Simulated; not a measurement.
# Ga3Se: convergence and cost

Aim, for Ga3Se: see how the k-point mesh shifted by half a step moves the results.

Program: an electronic-structure code. Level of theory: DFT PBEsol, scalar-relativistic, plane waves, PAW. These are calculated values, not measurements.

## 1. The starting structure

It takes space group Pm-3m (No. 221, cubic). The conventional cell has a = 4.432 Å, b = 4.432 Å, c = 4.432 Å, α = 90.00°, β = 90.00°, γ = 90.00°. Ga (site symmetry 4/mmm) is surrounded by 8 Ga at 3.13 Å and 4 Se at 3.13 Å. Se (site symmetry m-3m) is surrounded by 12 Ga at 3.13 Å.

As a file:

```
CELL_PARAMETERS angstrom
4.43246 0.00000 0.00000
0.00000 4.43246 0.00000
0.00000 0.00000 4.43246
ATOMIC_POSITIONS crystal
Ga 0.00000 0.50000 0.50000
Ga 0.50000 0.00000 0.50000
Ga 0.50000 0.50000 0.00000
Se 0.00000 0.00000 0.00000
```

Source of the structure: the Materials Project (structure only). It is taken as it stands there.

## 2. The base input

input.yaml

```yaml
crystal:
  lattice:
    - [4.432465, 0.0, 0.0]
    - [0.0, 4.432465, 0.0]
    - [0.0, 0.0, 4.432465]
  atoms:
    - { symbol: Ga, position: [0.0, 0.5, 0.5] }
    - { symbol: Ga, position: [0.5, 0.0, 0.5] }
    - { symbol: Ga, position: [0.5, 0.5, 0.0] }
    - { symbol: Se, position: [0.0, 0.0, 0.0] }
basis:
  ecutwfc: 420
kpoints:
  mp_grid: { grid: [10, 10, 10] }
hamiltonian:
  xc: pbesol
scf:
  occupations: { method: gaussian, width: 0.1 }
output:
  forces: true
  stress: true
  eigenvalues: true
  populations: true
  write_density: true
  write_potential: true
  elf: true
  volumetric_format: npy
```

It was run beforehand and gave: -4163.4593 eV/atom at zero smearing, pressure -3.65 GPa, largest force 0.000 eV/Å, no gap on the mesh, in 7 SCF cycles and 11 s.

## 3. K-point mesh shifted by half a step: 4×4×4

Changes to input.yaml since step 2:

```diff
@@ -13,3 +13,3 @@
 kpoints:
-  mp_grid: { grid: [10, 10, 10] }
+  mp_grid: { grid: [4, 4, 4], shift: [0.5, 0.5, 0.5] }
 hamiltonian:
@@ -22,6 +22 @@
   eigenvalues: true
-  populations: true
-  write_density: true
-  write_potential: true
-  elf: true
-  volumetric_format: npy
```

Command:

```sh
$ dft run input.yaml --threads 1 --pin off --max-ram 2560MiB --backend cpu --events-out ev --progress --plain --runs-dir out
```

The log of the run:

```text
Warning: RAYON_NUM_THREADS=1 ignored (pool sized by the plan → 1); use --threads N
Engine: dft, aarch64-unknown-linux-gnu
Pseudopotentials: kind: paw
Pseudopotential: Ga, paw, valence charge 13, recommended cutoff 420 eV (normal), Ga.paw
Pseudopotential: Se, paw, valence charge 16, recommended cutoff 420 eV (normal), Se.paw
Functional definition: PBEsol
  exchange = pbesol_x
  correlation = pbesol_c
Crystal: 4 atoms, lattice volume = 87.084 Å³
Basis set: ecut = 420 eV, 1743 PW (Γ), exchange–correlation on 60×60×60 points (8 copies of the dense FFT grid, shifted against one another)
Bands: 33, of which v1, the nominal top of the filled ones, is band 28 counted from 1 (27 counted from 0)
Symmetry: 48 space group operations
Space group: Pm-3m (ITA 221), of the structure as read, at distance tolerance 4.4e-5 Å
k-points: 4 of 64
Non-local potential: Ga, projectors of the file, l = 0: 2, l = 1: 2, l = 2: 3, l = 3: 1
Non-local potential: Se, projectors of the file, l = 0: 2, l = 1: 2, l = 2: 3, l = 3: 1
PAW form: soft (Blöchl's): semilocal exchange-correlation on the pseudo side does not see the compensation charge
PAW frozen core: Ga, regenerated for the run's functional, and the local potential with it (the file was generated under x = pbe(κ = 0.804, μ = 0.2195149727645171), c = pbe(β = 0.06672455060314922))
PAW frozen core: Se, regenerated for the run's functional, and the local potential with it (the file was generated under x = pbe(κ = 0.804, μ = 0.2195149727645171), c = pbe(β = 0.06672455060314922))
PAW one-centre angular grid: Ga, 590 points (default); XC on 64 Gauss nodes
PAW one-centre angular grid: Se, 590 points (default); XC on 64 Gauss nodes
Initial density: superposition of atomic densities (neutral atoms: chi_scale 0, normalization atom), corrected by the library's trained network
Initial wavefunctions: pseudopotential atomic-orbital guess
Functional: x = pbesol(κ = 0.804, μ = 0.12345679012345678), c = pbesol(β = 0.046)
SCF iter   1: F=—  HF=-16653.958609 eV  |F-HF|=—  |Δ(HF+E_count)|=         —  Δρ=4.30e-3  dr2=3.18e-2  ethr=1.77e-3  ⟨swp⟩=5.5  Hψ=466  notcnv=0
preconditioner: auto → Resta (q_TF=auto, 2.527 Å⁻¹)  ε∞=4.5  [insulator: Δε(μ)=0.345 eV  Ē_g=14.308 eV  σ=0.100 eV  W_gap=0.98  n_scr=26 (ndim 8)  ℏωp=26.7 eV  f_vac=0.000  D(μ)=0.25/eV (n_scr^D=0)  ε∞_Penn≈4.5]
SCF iter   2: F=—  HF=-16653.949218 eV  |F-HF|=—  |Δ(HF+E_count)|=   9.39e-3  Δρ=1.63e-3  dr2=2.78e-3  ethr=5.78e-5  ⟨swp⟩=2.2  Hψ=211  notcnv=0
SCF iter   3: F=—  HF=-16653.948670 eV  |F-HF|=—  |Δ(HF+E_count)|=   5.48e-4  Δρ=7.43e-4  dr2=4.54e-4  ethr=5.06e-6  ⟨swp⟩=2.0  Hψ=211  notcnv=0
automatic band count: iteration 3 solves 32 bands in place of 33: the levels show a gap, and the empty bands left out lie too high to hold charge; the band table lists the bands solved (type scf.n_extra_bands for more)
SCF iter   4: F=—  HF=-16653.948626 eV  |F-HF|=—  |Δ(HF+E_count)|=   4.35e-5  Δρ=2.06e-4  dr2=3.18e-5  ethr=8.26e-7  ⟨swp⟩=2.0  Hψ=155  notcnv=0
SCF iter   5: F=—  HF=-16653.948597 eV  |F-HF|=—  |Δ(HF+E_count)|=   2.88e-5  Δρ=2.78e-5  dr2=5.01e-7  ethr=5.78e-8  ⟨swp⟩=3.0  Hψ=243  notcnv=0
SCF iter   6: F=—  HF=-16653.948598 eV  |F-HF|=—  |Δ(HF+E_count)|=   4.69e-7  Δρ=2.39e-5  dr2=3.11e-7  ethr=1.82e-10  ⟨swp⟩=6.0  Hψ=561  notcnv=0
SCF iter   7: F=-16653.948598 eV  HF=-16653.948598 eV  |F-HF|=1.89e-10  |Δ(HF+E_count)|=   3.53e-7  Δρ=3.74e-6  dr2=1.05e-8  ethr=1.82e-10  ⟨swp⟩=2.8  Hψ=518  notcnv=0
SCF 1 converged in 7 iterations: F = -16653.948598 eV  dr2 = 1.05e-8
SCF converged after 7 iterations
Free energy (F): -16653.948598 eV
Harris-Foulkes:  -16653.948598 eV  (|F-HF|=1.89e-10)
Internal energy: -16653.947104 eV  (E = F + TS)
E sigma→0 (E₀):  -16653.947851 eV
Entropy (-TS):   -0.001494 eV (-0.373 meV/atom)
Fermi energy:    8.388390 eV
--- Per-component energies (eV) ---
  E_band       = -535.344564
  E_kinetic    = 456.920959
  E_local      = -7840.322690  (includes V_loc(G=0)·N_el)
  E_nonlocal   = 675.546380
  E_hartree    = 3717.736723
  E_xc         = -308.188968
  E_vxc        = -270.338609  (∫ρ·V_xc dr)
  E_paw        = -7702.442464  (= ΣΔE_a)
  E_vpaw       = -992.618569  (= ΣTr[D̂ρ^β])
  E_aug_tail   = -0.001022  (compensation charges beyond the density's cutoff)
  E_ewald      = -5656.793407
  E_core_change = 3.597384  (= ΣΔE_core)
  E_smearing   = -0.001494  (= −TS)
  E_closure    = 0.000000  (closes the sum)
  Σ components = -16653.948598   (vs F -16653.948598, Δ=0.00e0)
--- Forces (eV/Å), atoms counted from 1 ---
  atom   1  Ga     0.00000000     0.00000000    -0.00000000
  atom   2  Ga     0.00000000    -0.00000000     0.00000000
  atom   3  Ga     0.00000000    -0.00000000    -0.00000000
  atom   4  Se    -0.00000000     0.00000000    -0.00000000
  max |Σ_I F_I| component: 3.94e-29 eV/Å
--- Stress (GPa, compression-positive) ---
       -4.544343       0.000000       0.000000
        0.000000      -4.544343       0.000000
        0.000000       0.000000      -4.544343
  P = ⅓ Tr σ = -4.5443 GPa (-45.443 kbar)
--- Band table (eV) ---
  k-point 0: bands = ["-39.5295", "-39.5295", "-39.5293", "-39.5293", "-39.5293", "-6.4798", "-6.4613", "-6.4576", "-6.4576", "-6.4050", "-6.4050", "-6.3565", "-6.3372", "-6.3372", "-6.2958", "-6.2958", "-6.2820", "-6.2548", "-6.2548", "-6.2427", "-4.8914", "0.7663", "3.7801", "3.7801", "5.7068", "6.7987", "6.7987", "8.5406", "10.1023", "10.1023", "11.5801", "11.5801"]
  k-point 1: bands = ["-39.5295", "-39.5294", "-39.5293", "-39.5293", "-39.5293", "-6.4547", "-6.4335", "-6.4143", "-6.4042", "-6.4007", "-6.3731", "-6.3686", "-6.3469", "-6.3363", "-6.3323", "-6.3197", "-6.3093", "-6.2981", "-6.2844", "-6.2477", "-4.6477", "0.3578", "2.8236", "4.6260", "6.0413", "6.3310", "6.6817", "8.9846", "9.4687", "10.7039", "10.7298", "11.9103"]
  k-point 2: bands = ["-39.5294", "-39.5294", "-39.5293", "-39.5293", "-39.5293", "-6.4440", "-6.4187", "-6.4157", "-6.4049", "-6.3943", "-6.3700", "-6.3582", "-6.3521", "-6.3495", "-6.3302", "-6.3205", "-6.3073", "-6.3040", "-6.3016", "-6.2719", "-4.4273", "0.9995", "2.0249", "3.5299", "5.1397", "6.9109", "7.1167", "8.2074", "9.5630", "10.8686", "10.9406", "11.9102"]
  k-point 3: bands = ["-39.5294", "-39.5294", "-39.5293", "-39.5293", "-39.5293", "-6.5072", "-6.4296", "-6.4161", "-6.4161", "-6.3996", "-6.3996", "-6.3869", "-6.3370", "-6.3253", "-6.3253", "-6.3099", "-6.3099", "-6.2781", "-6.2781", "-6.2545", "-4.2158", "1.7424", "2.9451", "2.9451", "4.7483", "4.7483", "4.8347", "6.8538", "10.8770", "12.0111", "12.0111", "14.8258"]
```

Run time: 1 s. Hardware: 1 thread of Arm Neoverse V2, shared host; peak memory 0.3 GiB.

Result: -4163.4870 eV/atom at zero smearing, pressure -4.54 GPa and no gap on the mesh.

## 4. K-point mesh shifted by half a step set to 6×6×6

Changes to input.yaml since step 3:

```diff
@@ -13,3 +13,3 @@
 kpoints:
-  mp_grid: { grid: [4, 4, 4], shift: [0.5, 0.5, 0.5] }
+  mp_grid: { grid: [6, 6, 6], shift: [0.5, 0.5, 0.5] }
 hamiltonian:
```

Command:

```sh
$ dft run input.yaml --threads 1 --pin off --max-ram 2560MiB --backend cpu --events-out ev --progress --plain --runs-dir out
```

The log of the run:

```text
Warning: RAYON_NUM_THREADS=1 ignored (pool sized by the plan → 1); use --threads N
[... 7 set-up lines as earlier in the session ...]
Crystal: 4 atoms, lattice volume = 87.084 Å³
Basis set: ecut = 420 eV, 1743 PW (Γ), exchange–correlation on 60×60×60 points (8 copies of the dense FFT grid, shifted against one another)
Bands: 33, of which v1, the nominal top of the filled ones, is band 28 counted from 1 (27 counted from 0)
[... 2 set-up lines as earlier in the session ...]
k-points: 10 of 216
[... 10 set-up lines as earlier in the session ...]
SCF iter   1: F=—  HF=-16653.873547 eV  |F-HF|=—  |Δ(HF+E_count)|=         —  Δρ=2.99e-3  dr2=1.64e-2  ethr=1.77e-3  ⟨swp⟩=5.8  Hψ=1177  notcnv=0
preconditioner: auto → Resta (q_TF=auto, 2.527 Å⁻¹)  ε∞=4.5  [insulator: Δε(μ)=0.254 eV  Ē_g=14.268 eV  σ=0.100 eV  W_gap=0.83  n_scr=26 (ndim 8)  ℏωp=26.7 eV  f_vac=0.000  D(μ)=0.85/eV (n_scr^D=0)  ε∞_Penn≈4.5]
SCF iter   2: F=—  HF=-16653.867890 eV  |F-HF|=—  |Δ(HF+E_count)|=   5.66e-3  Δρ=1.00e-3  dr2=1.13e-3  ethr=2.98e-5  ⟨swp⟩=2.2  Hψ=546  notcnv=0
SCF iter   3: F=—  HF=-16653.867697 eV  |F-HF|=—  |Δ(HF+E_count)|=   1.93e-4  Δρ=4.96e-4  dr2=1.93e-4  ethr=2.06e-6  ⟨swp⟩=2.0  Hψ=491  notcnv=0
SCF iter   4: F=—  HF=-16653.867689 eV  |F-HF|=—  |Δ(HF+E_count)|=   7.98e-6  Δρ=1.53e-4  dr2=1.47e-5  ethr=3.50e-7  ⟨swp⟩=2.7  Hψ=517  notcnv=0
SCF iter   5: F=—  HF=-16653.867664 eV  |F-HF|=—  |Δ(HF+E_count)|=   2.52e-5  Δρ=2.30e-5  dr2=4.73e-7  ethr=2.67e-8  ⟨swp⟩=2.0  Hψ=471  notcnv=0
SCF iter   6: F=—  HF=-16653.867664 eV  |F-HF|=—  |Δ(HF+E_count)|=   1.52e-7  Δρ=2.12e-5  dr2=2.54e-7  ethr=1.82e-10  ⟨swp⟩=7.6  Hψ=1570  notcnv=0
SCF iter   7: F=-16653.867664 eV  HF=-16653.867664 eV  |F-HF|=6.30e-8  |Δ(HF+E_count)|=   1.07e-7  Δρ=7.98e-6  dr2=3.66e-8  ethr=1.82e-10  ⟨swp⟩=3.0  Hψ=1335  notcnv=0
SCF 1 converged in 7 iterations: F = -16653.867664 eV  dr2 = 3.66e-8
SCF converged after 7 iterations
Free energy (F): -16653.867664 eV
Harris-Foulkes:  -16653.867664 eV  (|F-HF|=6.30e-8)
Internal energy: -16653.863471 eV  (E = F + TS)
E sigma→0 (E₀):  -16653.865567 eV
Entropy (-TS):   -0.004193 eV (-1.048 meV/atom)
Fermi energy:    8.500709 eV
--- Per-component energies (eV) ---
  E_band       = -534.138129
  E_kinetic    = 457.416276
  E_local      = -7841.196531  (includes V_loc(G=0)·N_el)
  E_nonlocal   = 674.962178
  E_hartree    = 3718.286898
  E_xc         = -308.530699
  E_vxc        = -270.736786  (∫ρ·V_xc dr)
  E_paw        = -7701.604547  (= ΣΔE_a)
  E_vpaw       = -991.143949  (= ΣTr[D̂ρ^β])
  E_aug_tail   = -0.001022  (compensation charges beyond the density's cutoff)
  E_ewald      = -5656.793407
  E_core_change = 3.597384  (= ΣΔE_core)
  E_smearing   = -0.004193  (= −TS)
  E_closure    = -0.000000  (closes the sum)
  Σ components = -16653.867664   (vs F -16653.867664, Δ=0.00e0)
--- Forces (eV/Å), atoms counted from 1 ---
  atom   1  Ga     0.00000000     0.00000000     0.00000000
  atom   2  Ga     0.00000000    -0.00000000    -0.00000000
  atom   3  Ga     0.00000000     0.00000000     0.00000000
  atom   4  Se     0.00000000    -0.00000000    -0.00000000
  max |Σ_I F_I| component: 1.22e-28 eV/Å
--- Stress (GPa, compression-positive) ---
       -3.801883       0.000000       0.000000
        0.000000      -3.801883       0.000000
        0.000000       0.000000      -3.801883
  P = ⅓ Tr σ = -3.8019 GPa (-38.019 kbar)
--- Band table (eV; the first three rows and the last of 10) ---
  k-point 0: bands = ["-39.4544", "-39.4544", "-39.4544", "-39.4544", "-39.4544", "-6.4809", "-6.4637", "-6.4606", "-6.4606", "-6.4100", "-6.4100", "-6.3448", "-6.3368", "-6.3368", "-6.2820", "-6.2820", "-6.2713", "-6.2364", "-6.2364", "-6.2316", "-4.9312", "0.8740", "4.1578", "4.1578", "5.2238", "6.3955", "6.3955", "9.2843", "10.1294", "10.1294", "11.9845", "11.9845", "13.0679"]
  k-point 1: bands = ["-39.4544", "-39.4544", "-39.4544", "-39.4544", "-39.4544", "-6.4597", "-6.4517", "-6.4372", "-6.4341", "-6.4059", "-6.3907", "-6.3560", "-6.3391", "-6.3351", "-6.3003", "-6.2895", "-6.2818", "-6.2664", "-6.2602", "-6.2335", "-4.7882", "0.5815", "3.2440", "4.5300", "5.6457", "6.4254", "7.4259", "8.6958", "9.3666", "10.5789", "11.0871", "11.5481", "12.6629"]
  k-point 2: bands = ["-39.4544", "-39.4544", "-39.4544", "-39.4544", "-39.4543", "-6.4514", "-6.4189", "-6.3987", "-6.3979", "-6.3927", "-6.3653", "-6.3594", "-6.3462", "-6.3394", "-6.3309", "-6.3157", "-6.3126", "-6.2976", "-6.2786", "-6.2338", "-4.6246", "0.1723", "3.0046", "5.2012", "6.0571", "6.0621", "6.8985", "8.9739", "8.9781", "10.1670", "11.1113", "12.1832", "12.7628"]
  k-point 9: bands = ["-39.4544", "-39.4544", "-39.4544", "-39.4543", "-39.4543", "-6.5226", "-6.4198", "-6.4111", "-6.4111", "-6.4033", "-6.4033", "-6.3956", "-6.3209", "-6.3209", "-6.3146", "-6.3024", "-6.3024", "-6.2617", "-6.2617", "-6.2503", "-4.1005", "2.2737", "3.0670", "3.0670", "4.2888", "4.2888", "4.4808", "5.9555", "11.6456", "12.2666", "12.2666", "15.8243", "15.8243"]
```

Wall time 1.7 s (1 thread of Arm Neoverse V2, shared host); peak memory 0.33 GiB.

This run gives -4163.4664 eV/atom at zero smearing, pressure -3.80 GPa and no gap on the mesh.

## 5. K-point mesh shifted by half a step: 8×8×8

Changes to input.yaml since step 4:

```diff
@@ -13,3 +13,3 @@
 kpoints:
-  mp_grid: { grid: [6, 6, 6], shift: [0.5, 0.5, 0.5] }
+  mp_grid: { grid: [8, 8, 8], shift: [0.5, 0.5, 0.5] }
 hamiltonian:
```

Command:

```sh
$ dft run input.yaml --threads 1 --pin off --max-ram 2560MiB --backend cpu --events-out ev --progress --plain --runs-dir out
```

The log of the run:

```text
Warning: RAYON_NUM_THREADS=1 ignored (pool sized by the plan → 1); use --threads N
[... 7 set-up lines as earlier in the session ...]
Crystal: 4 atoms, lattice volume = 87.084 Å³
Basis set: ecut = 420 eV, 1743 PW (Γ), exchange–correlation on 60×60×60 points (8 copies of the dense FFT grid, shifted against one another)
Bands: 33, of which v1, the nominal top of the filled ones, is band 28 counted from 1 (27 counted from 0)
[... 2 set-up lines as earlier in the session ...]
k-points: 20 of 512
[... 10 set-up lines as earlier in the session ...]
SCF iter   1: F=—  HF=-16653.856259 eV  |F-HF|=—  |Δ(HF+E_count)|=         —  Δρ=2.91e-3  dr2=1.71e-2  ethr=1.77e-3  ⟨swp⟩=6.0  Hψ=2436  notcnv=0
preconditioner: auto → Resta (q_TF=auto, 2.527 Å⁻¹)  ε∞=4.5  [insulator: Δε(μ)=0.219 eV  Ē_g=14.268 eV  σ=0.100 eV  W_gap=0.81  n_scr=26 (ndim 8)  ℏωp=26.7 eV  f_vac=0.000  D(μ)=0.81/eV (n_scr^D=0)  ε∞_Penn≈4.5]
SCF iter   2: F=—  HF=-16653.850408 eV  |F-HF|=—  |Δ(HF+E_count)|=   5.85e-3  Δρ=9.07e-4  dr2=1.18e-3  ethr=3.11e-5  ⟨swp⟩=2.2  Hψ=1108  notcnv=0
SCF iter   3: F=—  HF=-16653.850169 eV  |F-HF|=—  |Δ(HF+E_count)|=   2.40e-4  Δρ=4.56e-4  dr2=2.07e-4  ethr=2.15e-6  ⟨swp⟩=2.1  Hψ=1075  notcnv=0
SCF iter   4: F=—  HF=-16653.850143 eV  |F-HF|=—  |Δ(HF+E_count)|=   2.53e-5  Δρ=1.39e-4  dr2=1.57e-5  ethr=3.77e-7  ⟨swp⟩=2.0  Hψ=758  notcnv=0
SCF iter   5: F=—  HF=-16653.850118 eV  |F-HF|=—  |Δ(HF+E_count)|=   2.55e-5  Δρ=2.35e-5  dr2=3.59e-7  ethr=2.86e-8  ⟨swp⟩=3.0  Hψ=1128  notcnv=0
SCF iter   6: F=—  HF=-16653.850118 eV  |F-HF|=—  |Δ(HF+E_count)|=   1.68e-7  Δρ=1.28e-5  dr2=9.87e-8  ethr=1.82e-10  ⟨swp⟩=7.1  Hψ=2977  notcnv=0
SCF iter   7: F=-16653.850118 eV  HF=-16653.850118 eV  |F-HF|=2.33e-10  |Δ(HF+E_count)|=   1.29e-7  Δρ=2.63e-6  dr2=5.86e-9  ethr=1.79e-10  ⟨swp⟩=4.2  Hψ=2339  notcnv=0
SCF 1 converged in 7 iterations: F = -16653.850118 eV  dr2 = 5.86e-9
SCF converged after 7 iterations
Free energy (F): -16653.850118 eV
Harris-Foulkes:  -16653.850118 eV  (|F-HF|=2.33e-10)
Internal energy: -16653.846116 eV  (E = F + TS)
E sigma→0 (E₀):  -16653.848117 eV
Entropy (-TS):   -0.004002 eV (-1.001 meV/atom)
Fermi energy:    8.554648 eV
--- Per-component energies (eV) ---
  E_band       = -533.909344
  E_kinetic    = 457.518677
  E_local      = -7841.335233  (includes V_loc(G=0)·N_el)
  E_nonlocal   = 674.834706
  E_hartree    = 3718.358308
  E_xc         = -308.601888
  E_vxc        = -270.819692  (∫ρ·V_xc dr)
  E_paw        = -7701.423640  (= ΣΔE_a)
  E_vpaw       = -990.820069  (= ΣTr[D̂ρ^β])
  E_aug_tail   = -0.001022  (compensation charges beyond the density's cutoff)
  E_ewald      = -5656.793407
  E_core_change = 3.597384  (= ΣΔE_core)
  E_smearing   = -0.004002  (= −TS)
  E_closure    = 0.000000  (closes the sum)
  Σ components = -16653.850118   (vs F -16653.850118, Δ=0.00e0)
--- Forces (eV/Å), atoms counted from 1 ---
  atom   1  Ga     0.00000000    -0.00000000     0.00000000
  atom   2  Ga     0.00000000    -0.00000000     0.00000000
  atom   3  Ga     0.00000000    -0.00000000     0.00000000
  atom   4  Se    -0.00000000     0.00000000    -0.00000000
  max |Σ_I F_I| component: 5.65e-29 eV/Å
--- Stress (GPa, compression-positive) ---
       -3.670211       0.000000       0.000000
        0.000000      -3.670211       0.000000
        0.000000       0.000000      -3.670211
  P = ⅓ Tr σ = -3.6702 GPa (-36.702 kbar)
--- Band table (eV; the first three rows and the last of 20) ---
  k-point 0: bands = ["-39.4513", "-39.4513", "-39.4513", "-39.4512", "-39.4512", "-6.4779", "-6.4600", "-6.4579", "-6.4579", "-6.4092", "-6.4092", "-6.3384", "-6.3339", "-6.3339", "-6.2724", "-6.2724", "-6.2655", "-6.2255", "-6.2255", "-6.2229", "-4.9581", "0.9271", "4.3541", "4.3541", "5.0329", "6.1582", "6.1582", "9.6113", "10.1314", "10.1314", "12.2727", "12.2727", "12.9926"]
  k-point 1: bands = ["-39.4513", "-39.4513", "-39.4513", "-39.4512", "-39.4512", "-6.4614", "-6.4552", "-6.4438", "-6.4430", "-6.4069", "-6.3981", "-6.3449", "-6.3353", "-6.3329", "-6.2827", "-6.2749", "-6.2722", "-6.2436", "-6.2414", "-6.2239", "-4.8716", "0.7365", "3.5717", "4.5612", "5.2980", "6.2455", "7.2279", "8.9906", "9.6739", "10.2906", "11.4195", "11.8880", "12.6556"]
  k-point 2: bands = ["-39.4513", "-39.4513", "-39.4513", "-39.4512", "-39.4512", "-6.4509", "-6.4327", "-6.4178", "-6.4143", "-6.4025", "-6.3792", "-6.3514", "-6.3374", "-6.3340", "-6.3034", "-6.2929", "-6.2752", "-6.2744", "-6.2670", "-6.2240", "-4.7365", "0.3868", "3.1881", "4.9515", "5.6133", "6.3002", "7.4322", "8.9311", "9.0239", "10.5751", "10.6030", "11.9086", "12.5110"]
  k-point 19: bands = ["-39.4513", "-39.4513", "-39.4513", "-39.4512", "-39.4512", "-6.5271", "-6.4118", "-6.4063", "-6.4063", "-6.4006", "-6.4006", "-6.3957", "-6.3169", "-6.3169", "-6.3020", "-6.2952", "-6.2952", "-6.2518", "-6.2518", "-6.2453", "-4.0737", "2.5720", "3.1529", "3.1529", "4.0785", "4.0785", "4.3009", "5.5815", "11.9712", "12.3515", "12.3515", "16.2861", "16.2861"]
```

Run time: 2.9 s. Hardware: 1 thread of Arm Neoverse V2, shared host; peak memory 0.35 GiB.

This run gives -4163.4620 eV/atom at zero smearing, pressure -3.67 GPa and no gap on the mesh.

## 6. What the k-point mesh shifted by half a step changes

ΔE: energy per atom at zero smearing, less that of the base run (10×10×10 mesh through Γ, Gaussian smearing of 0.1 eV). Pressure is positive in compression.

| shifted mesh | ΔE (meV/atom) | pressure (GPa) | irreducible points | SCF cycles | CPU time |
| --- | --- | --- | --- | --- | --- |
| 4×4×4 | -27.6 | -4.54 | 4 | 7 | 1 s |
| 6×6×6 | -7.08 | -3.80 | 10 | 7 | 1.7 s |
| 8×8×8 | -2.72 | -3.67 | 20 | 7 | 2.9 s |

Times: CPU seconds on a shared machine, a rough guide.

## 7. Results

| quantity | value |
| --- | --- |
| largest energy shift, k-point mesh shifted by half a step | -27.6 meV/atom at 4×4×4 |

In words: The densest shifted mesh lands 2.72 meV/atom from the base run. Spin polarisation is off in the runs that give these values; a magnetic solution could lie lower.
